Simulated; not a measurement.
# C2H5F2NSi: single points with varied inputs, part 2 of 2

Gaussian basis; the settings change from run to run.

## Step 7: SPW92/x2c-TZVPPall

This run has charge +1, multiplicity 2, atoms shaken by 0.15 Å, density fitting with def2-universal-jkfit.

Input file in.yaml:

```yaml
crystal:
  periodic: [false, false, false]
  atoms:
    - {symbol: C, position_ang: [0.833786, -1.630184, -0.458670]}
    - {symbol: Si, position_ang: [0.824490, -0.066272, 0.242667]}
    - {symbol: N, position_ang: [-0.518602, 0.535378, 0.923919]}
    - {symbol: C, position_ang: [-0.652817, 1.240968, -0.266100]}
    - {symbol: F, position_ang: [-1.763601, 0.989939, -1.471955]}
    - {symbol: F, position_ang: [-0.638462, 2.706294, -0.180461]}
    - {symbol: H, position_ang: [-0.068014, -1.898116, -0.992953]}
    - {symbol: H, position_ang: [1.147861, -2.419765, 0.163210]}
    - {symbol: H, position_ang: [1.547148, -1.777717, -1.421979]}
    - {symbol: H, position_ang: [1.660767, 0.852303, 0.793195]}
    - {symbol: H, position_ang: [-1.449058, 1.089540, 1.816873]}
basis:
  gaussian: {orbitals: x2c-TZVPPall, fitting: {mean_field: def2-universal-jkfit}}
total_charge: 1
magnetization: {spin_polarized: true, initial_magnetization: 1}
hamiltonian: {xc: {name: SPW92}}
```

The run is started by

```console
$ dft run in.yaml --threads 4 --pin off --events-out ev --progress --plain --max-ram 10444MiB
```

Output:

```text
Functional definition: SPW92
  name "SPW92"
  cite "Dirac, Proc. Camb. Phil. Soc. 26, 376 (1930) doi:10.1017/S0305004100016108"
  cite "Slater, Phys. Rev. 81, 385 (1951) doi:10.1103/PhysRev.81.385"
  cite "Perdew & Wang, Phys. Rev. B 45, 13244 (1992) doi:10.1103/PhysRevB.45.13244"
  exchange = slater_x
  correlation = pw_c
599 factors; integrals over basis functions are off by at most 1.7e0 eV
mean field evaluation 1: about -16848.8634 eV, gradient 7.8e1 eV
mean field evaluation 2: about -16793.0883 eV, gradient 1.3e2 eV
mean field evaluation 4: about -16869.9072 eV, gradient 2.5e1 eV
mean field evaluation 8: about -16872.1711 eV, gradient 9.4e-1 eV
mean field evaluation 16: about -16872.1758 eV, gradient 2.2e-4 eV
mean field -16872.17577896 eV, -620.0410235054 hartree, gradient 7.8e-5 eV, S^2 0.751936; 1 other end points of the search recorded, 0 dependent functions left out
reference -16872.17581434 eV, -620.0410248055 hartree; 28, 27 occupied and 239, 240 virtual orbitals, 599 factors
Total energy: -16872.17581434 eV, -620.0410248055 hartree
Relativity: scalar
```

Run time: 2.3 s. Hardware: 4 threads of Arm Neoverse V2, shared host; peak memory 0.39 GiB.

⟨S²⟩ 0.752.

## Step 8: r2SCAN0/ANO-RCC-VTZP

Set apart from the defaults: charge -1, multiplicity 2, atoms shaken by 0.08 Å, D3(BJ) dispersion.

Input file in.yaml:

```yaml
crystal:
  periodic: [false, false, false]
  atoms:
    - {symbol: C, position_ang: [0.849059, -1.566947, -0.526617]}
    - {symbol: Si, position_ang: [0.591025, 0.179620, 0.188278]}
    - {symbol: N, position_ang: [-0.739478, 0.560785, 0.840565]}
    - {symbol: C, position_ang: [-0.773485, 1.319128, -0.196782]}
    - {symbol: F, position_ang: [-1.659030, 1.154948, -1.092058]}
    - {symbol: F, position_ang: [-0.720782, 2.705172, -0.105537]}
    - {symbol: H, position_ang: [-0.174879, -1.817645, -0.837074]}
    - {symbol: H, position_ang: [0.994986, -2.371458, 0.389687]}
    - {symbol: H, position_ang: [1.416997, -1.660422, -1.126384]}
    - {symbol: H, position_ang: [1.741731, 0.541133, 0.798235]}
    - {symbol: H, position_ang: [-1.349777, 0.725364, 1.793281]}
basis:
  gaussian: {orbitals: ANO-RCC-VTZP}
total_charge: -1
magnetization: {spin_polarized: true, initial_magnetization: 1}
hamiltonian: {xc: {name: r2SCAN0}, dispersion: d3bj}
output: {forces: true}
```

Same command.

Output, cut to the lines that bear on the results:

```text
Warning: the engine holds no damping parameters fitted to this dispersion correction and functional, so the run takes those fitted to r2scan0 beside the three-body term, which d3bj leaves out (hamiltonian.dispersion, under Limitations)
Functional definition: r2SCAN0
  name "r2SCAN0"
  cite "Bursch, Neugebauer, Ehlert & Grimme, J. Chem. Phys. 156, 134105 (2022) doi:10.1063/5.0086040"
  cite "Furness, Kaplan, Ning, Perdew & Sun, J. Phys. Chem. Lett. 11, 8208 (2020) doi:10.1021/acs.jpclett.0c02405"
  cite "Furness, Kaplan, Ning, Perdew & Sun, J. Phys. Chem. Lett. 11, 9248 (2020) doi:10.1021/acs.jpclett.0c03077"
  parent r2scan
[...]
1759 factors; their error is unknown
[...]
mean field -16973.07897062 eV, -623.7491474041 hartree, gradient 3.9e-7 eV, S^2 0.756255; 6 other end points of the search recorded, 0 dependent functions left out
[...]
reference -16973.07900487 eV, -623.7491486627 hartree; 29, 28 occupied and 225, 226 virtual orbitals, 1759 factors
Total energy: -16973.14931659 eV, -623.7517325708 hartree
Relativity: scalar
Atom 0 at     0.849059    -1.566947    -0.526617 Å, force   -14.082059     0.556815    16.427812 eV/Å
Atom 1 at     0.591025     0.179620     0.188278 Å, force     5.768745    -3.585264    -4.973723 eV/Å
Atom 2 at    -0.739478     0.560785     0.840565 Å, force    -8.684354     0.902477     9.393063 eV/Å
Atom 3 at    -0.773485     1.319128    -0.196782 Å, force     3.190122     2.904217    -2.064913 eV/Å
Atom 4 at    -1.659030     1.154948    -1.092058 Å, force    -3.687513    -0.803801    -3.010281 eV/Å
Atom 5 at    -0.720782     2.705172    -0.105537 Å, force     0.217776    -0.049803     0.875394 eV/Å
Atom 6 at    -0.174879    -1.817645    -0.837074 Å, force     0.413698    -0.099478    -0.394642 eV/Å
Atom 7 at     0.994986    -2.371458     0.389687 Å, force     0.026709     2.014602    -2.258023 eV/Å
Atom 8 at     1.416997    -1.660422    -1.126384 Å, force    13.001029    -2.200469   -13.646943 eV/Å
Atom 9 at     1.741731     0.541133     0.798235 Å, force     2.691123     1.108855     1.559881 eV/Å
Atom 10 at    -1.349777     0.725364     1.793281 Å, force     1.144725    -0.748151    -1.907624 eV/Å
Dipole moment:     0.414606    -0.114948    -0.883454 e Å
```

Run time: 92 s. Hardware: 4 threads of Arm Neoverse V2, shared host; peak memory 1.7 GiB.

Largest force 21.645 eV/Å, ⟨S²⟩ 0.756.

## Step 9: rPW86-PBE/aug-cc-pVTZ

Input file in.yaml:

```yaml
crystal:
  periodic: [false, false, false]
  atoms:
    - {symbol: C, position_ang: [0.721674, -1.595998, -0.473333]}
    - {symbol: Si, position_ang: [0.587289, 0.120945, 0.204088]}
    - {symbol: N, position_ang: [-0.858343, 0.608153, 0.977241]}
    - {symbol: C, position_ang: [-0.747395, 1.341196, -0.202428]}
    - {symbol: F, position_ang: [-1.750988, 1.181850, -1.108166]}
    - {symbol: F, position_ang: [-0.604758, 2.688563, -0.064717]}
    - {symbol: H, position_ang: [-0.219083, -1.900072, -0.934202]}
    - {symbol: H, position_ang: [0.966915, -2.302697, 0.324420]}
    - {symbol: H, position_ang: [1.517487, -1.648115, -1.220781]}
    - {symbol: H, position_ang: [1.876356, 0.629982, 0.734366]}
    - {symbol: H, position_ang: [-1.423754, 0.819195, 1.784214]}
basis:
  gaussian: {orbitals: aug-cc-pVTZ}
hamiltonian: {xc: {name: rPW86-PBE}}
output: {forces: true}
```

The command is unchanged.

Output, cut to the lines that bear on the results:

```text
Functional definition: rPW86-PBE
  name "rPW86-PBE"
  cite "Murray, Lee & Langreth, J. Chem. Theory Comput. 5, 2754 (2009) doi:10.1021/ct900365q"
  cite "Perdew, Burke & Ernzerhof, Phys. Rev. Lett. 77, 3865 (1996) doi:10.1103/PhysRevLett.77.3865"
  parent pbe
[...]
1665 factors; their error is unknown
[...]
mean field -16984.91893750 eV, -624.1842581616 hartree, gradient 3.1e-5 eV, S^2 0.000000; 0 other end points of the search recorded, 0 dependent functions left out
[...]
reference -16984.91909802 eV, -624.1842640606 hartree; 28, 28 occupied and 367, 367 virtual orbitals, 1665 factors
Total energy: -16984.91909802 eV, -624.1842640606 hartree
Atom 0 at     0.721674    -1.595998    -0.473333 Å, force     0.030908    -0.295037    -0.088906 eV/Å
Atom 1 at     0.587289     0.120945     0.204088 Å, force     0.795541    -0.148288    -0.158023 eV/Å
Atom 2 at    -0.858343     0.608153     0.977241 Å, force    -0.465659    -0.169722     0.515495 eV/Å
Atom 3 at    -0.747395     1.341196    -0.202428 Å, force     0.401065    -0.462384     0.267750 eV/Å
Atom 4 at    -1.750988     1.181850    -1.108166 Å, force    -0.934466    -0.179888    -0.901458 eV/Å
Atom 5 at    -0.604758     2.688563    -0.064717 Å, force     0.179320     1.294575     0.113856 eV/Å
Atom 6 at    -0.219083    -1.900072    -0.934202 Å, force    -0.061336    -0.045632    -0.040533 eV/Å
Atom 7 at     0.966915    -2.302697     0.324420 Å, force     0.019753    -0.079694     0.045380 eV/Å
Atom 8 at     1.517487    -1.648115    -1.220781 Å, force     0.057992    -0.020824    -0.057933 eV/Å
Atom 9 at     1.876356     0.629982     0.734366 Å, force     0.122577     0.042478     0.065716 eV/Å
Atom 10 at    -1.423754     0.819195     1.784214 Å, force    -0.145695     0.064414     0.238656 eV/Å
Dipole moment:     0.327245    -0.546966     0.281755 e Å
```

Wall time 15 s (4 threads of Arm Neoverse V2, shared host); peak memory 0.81 GiB.

Largest force 1.312 eV/Å, dipole 3.35 D.

## Step 10: PBE-QIDH/def2-TZVPP

This run has a point charge of 1.00 e beside it.

Edit in.yaml of step 9 so:

```diff
@@ -15,4 +15,3 @@
 basis:
-  gaussian: {orbitals: aug-cc-pVTZ}
-hamiltonian: {xc: {name: rPW86-PBE}}
-output: {forces: true}
+  gaussian: {orbitals: def2-TZVPP, point_charges: [{charge: 1.00, position_ang: [6.508, 0.228, 0.843]}]}
+hamiltonian: {xc: {name: PBE-QIDH}}
```

The command is unchanged.

Output, cut to the lines that bear on the results:

```text
Functional definition: PBE-QIDH
  name "PBE-QIDH"
  cite "Brémond, Sancho-García, Pérez-Jiménez & Adamo, J. Chem. Phys. 141, 031101 (2014) doi:10.1063/1.4890314"
  cite "Perdew, Burke & Ernzerhof, Phys. Rev. Lett. 77, 3865 (1996) doi:10.1103/PhysRevLett.77.3865"
[...]
1627 factors; integrals over basis functions are off by at most 9.3e-4 eV
[...]
mean field -16932.53455690 eV, -622.2591676819 hartree, gradient 5.5e-6 eV, S^2 0.000000; 0 other end points of the search recorded, 0 dependent functions left out
10 core orbitals not correlated: weight in the atoms' cores, before any rotation towards them, 1.000 or more for the frozen orbitals, at most 0.000 for the correlated occupied ones
reference -16932.53456873 eV, -622.2591681165 hartree; 18, 18 occupied and 239, 239 virtual orbitals, 1627 factors
second order -35.16454239 eV of doubles, -0.00000000 eV of singles
Total energy: -16944.25608286 eV, -622.6899258157 hartree
```

Wall time 6.5 s (4 threads of Arm Neoverse V2, shared host); peak memory 0.74 GiB.

## Step 11: The runs in one table

```csv
level,charge,multiplicity,geometry,functions,energy (eV),time
rPW86-PBE/cc-pVDZ,0,3,relaxed,113,-16969.832,11 s
B3LYP/def2-TZVPD,0,1,relaxed,279,-16961.204,3.3 s
r2SCAN0/cc-pVDZ,1,2,"relaxed, point charge",113,-16935.636,4.3 s
wB97M-V/def2-TZVPD,0,1,shaken,279,-16942.233,17 s
PBE0-DH/x2c-TZVPPall,0,1,scaled,267,-16969.256,6 s
SPW92/x2c-TZVPPall,1,2,shaken,267,-16872.176,2.3 s
r2SCAN0/ANO-RCC-VTZP,-1,2,shaken,254,-16973.149,92 s
rPW86-PBE/aug-cc-pVTZ,0,1,relaxed,395,-16984.919,15 s
PBE-QIDH/def2-TZVPP,0,1,"relaxed, point charge",267,-16944.256,6.5 s
```

## Step 12: Results

The summary covers parts 1 to 2.

| quantity | value |
| --- | --- |
| runs | 9 |
| quickest | SPW92/x2c-TZVPPall, 2.3 s |
| slowest | r2SCAN0/ANO-RCC-VTZP, 92 s |
| spread of total energies, same state and geometry | 23.7 eV |

In words: r2SCAN0/ANO-RCC-VTZP took 40 times as long as SPW92/x2c-TZVPPall. The jobs differ in tasks and options as well as level. Total energies at one charge and spin differ by 24 eV between levels, so only differences within one level mean anything. At the PBE0-D4/def2-TZVP geometry and in the same state, the sound runs without point charges leave forces up to 1.31 eV/Å (rPW86-PBE/aug-cc-pVTZ), against 163.0 eV/Å where the atoms were moved.
